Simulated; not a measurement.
# Ionisation of V⁺: one atom, several choices of exchange strength α

How much does the choice of exchange strength α matter for taking an electron from V⁺? Both V⁺ ([Ar] 3d4) and V²⁺ ([Ar] 3d3) are run for each choice.

Method: scalar-relativistic Kohn-Sham, spin-polarised, spherical densities, point nucleus; open shells are filled with parallel spins first. Code: a radial shooting solver on a logarithmic mesh, Libxc functionals.

**1. Starting point**

- element: vanadium (Z = 23)
- charge: +1
- electrons: 22
- configuration: [Ar] 3d4
- ion: V²⁺, [Ar] 3d3
- choices: α = 0.564; α = 0.667; α = 0.702; α = 0.755; α = 0.832; α = 0.834; α = 0.889; α = 1.014

Outer shells as boxes (Hund's rule):

V⁺
```
[Ar] core
3d [↑ ][↑ ][↑ ][↑ ][  ]
```

V²⁺
```
[Ar] core
3d [↑ ][↑ ][↑ ][  ][  ]
```

**2. α = 0.564: V⁺**

The run's settings:

```text
Z 23
configuration [Ar] 3d4
relativity scalar-relativistic
functional xalpha 0.564
spin polarised
nucleus point
c 137.035999084
```

**3. α = 0.564: V²⁺**

Settings, as their differences from step 2:

```diff
@@ -1,3 +1,3 @@
 Z 23
-configuration [Ar] 3d4
+configuration [Ar] 3d3
 relativity scalar-relativistic
```

**4. α = 0.667: V⁺**

The run's settings:

```text
Z 23
configuration [Ar] 3d4
relativity scalar-relativistic
functional xalpha 0.667
spin polarised
nucleus point
c 137.035999084
```

**5. α = 0.667: V²⁺**

Settings, as their differences from step 4:

```diff
@@ -1,3 +1,3 @@
 Z 23
-configuration [Ar] 3d4
+configuration [Ar] 3d3
 relativity scalar-relativistic
```

**6. α = 0.702: V⁺**

The run's settings:

```text
Z 23
configuration [Ar] 3d4
relativity scalar-relativistic
functional xalpha 0.702
spin polarised
nucleus point
c 137.035999084
```

**7. α = 0.702: V²⁺**

Settings, as their differences from step 6:

```diff
@@ -1,3 +1,3 @@
 Z 23
-configuration [Ar] 3d4
+configuration [Ar] 3d3
 relativity scalar-relativistic
```

**8. α = 0.755: V⁺**

The run's settings:

```text
Z 23
configuration [Ar] 3d4
relativity scalar-relativistic
functional xalpha 0.755
spin polarised
nucleus point
c 137.035999084
```

**9. α = 0.755: V²⁺**

Settings, as their differences from step 8:

```diff
@@ -1,3 +1,3 @@
 Z 23
-configuration [Ar] 3d4
+configuration [Ar] 3d3
 relativity scalar-relativistic
```

**10. α = 0.832: V⁺**

The run's settings:

```text
Z 23
configuration [Ar] 3d4
relativity scalar-relativistic
functional xalpha 0.832
spin polarised
nucleus point
c 137.035999084
```

**11. α = 0.832: V²⁺**

Settings, as their differences from step 10:

```diff
@@ -1,3 +1,3 @@
 Z 23
-configuration [Ar] 3d4
+configuration [Ar] 3d3
 relativity scalar-relativistic
```

**12. α = 0.834: V⁺**

The run's settings:

```text
Z 23
configuration [Ar] 3d4
relativity scalar-relativistic
functional xalpha 0.834
spin polarised
nucleus point
c 137.035999084
```

**13. α = 0.834: V²⁺**

Settings, as their differences from step 12:

```diff
@@ -1,3 +1,3 @@
 Z 23
-configuration [Ar] 3d4
+configuration [Ar] 3d3
 relativity scalar-relativistic
```

**14. α = 0.889: V⁺**

The run's settings:

```text
Z 23
configuration [Ar] 3d4
relativity scalar-relativistic
functional xalpha 0.889
spin polarised
nucleus point
c 137.035999084
```

**15. α = 0.889: V²⁺**

Settings, as their differences from step 14:

```diff
@@ -1,3 +1,3 @@
 Z 23
-configuration [Ar] 3d4
+configuration [Ar] 3d3
 relativity scalar-relativistic
```

**16. α = 1.014: V⁺**

The run's settings:

```text
Z 23
configuration [Ar] 3d4
relativity scalar-relativistic
functional xalpha 1.014
spin polarised
nucleus point
c 137.035999084
```

**17. α = 1.014: V²⁺**

Settings, as their differences from step 16:

```diff
@@ -1,3 +1,3 @@
 Z 23
-configuration [Ar] 3d4
+configuration [Ar] 3d3
 relativity scalar-relativistic
```

Q: Predict the outcome of this session. Wanted: for each run, exchange strength α; E(V⁺); Δ-SCF; −ε(HOMO); <r> HOMO; error.

As calculated:

| exchange strength α | E(V⁺) (hartree) | Δ-SCF (eV) | −ε(HOMO) (eV) | <r> HOMO (bohr) | error (eV) |
| --- | --- | --- | --- | --- | --- |
| α = 0.564 | -938.70959 | 13.437 | 8.025 | 1.640 | -1.20 |
| α = 0.667 | -945.08741 | 14.987 | 9.220 | 1.551 | +0.35 |
| α = 0.702 | -947.26486 | 15.545 | 9.658 | 1.523 | +0.91 |
| α = 0.755 | -950.57199 | 16.420 | 10.355 | 1.483 | +1.79 |
| α = 0.832 | -955.39781 | 17.756 | 11.438 | 1.430 | +3.12 |
| α = 0.834 | -955.52349 | 17.792 | 11.467 | 1.428 | +3.16 |
| α = 0.889 | -958.98622 | 18.795 | 12.294 | 1.393 | +4.16 |
| α = 1.014 | -966.90318 | 21.218 | 14.337 | 1.321 | +6.58 |

**Reading.** The NIST Atomic Spectra Database lists 14.63 eV (measured). Nearest is α = 0.667 (+0.35 eV off), farthest α = 1.014 (+6.58 eV). The ionisation energies span 7.78 eV, the total energies of V⁺ 767 eV: most of the change in the total cancels in the difference. α = 2/3 is LDA exchange; there is no correlation term. The tabulated value is met near α = 0.64. Open shells are spherical and high-spin; term and fine-structure splittings are not resolved.

**Sources of the measured values.**

From NIST Atomic Spectra Database: ionisation energy of V⁺ 14.634 ± 0.007 eV.

Run times: 16 timed runs behind this took 0.16 to 0.19 s of wall time each (median 0.17 s), on one thread (processor not recorded).
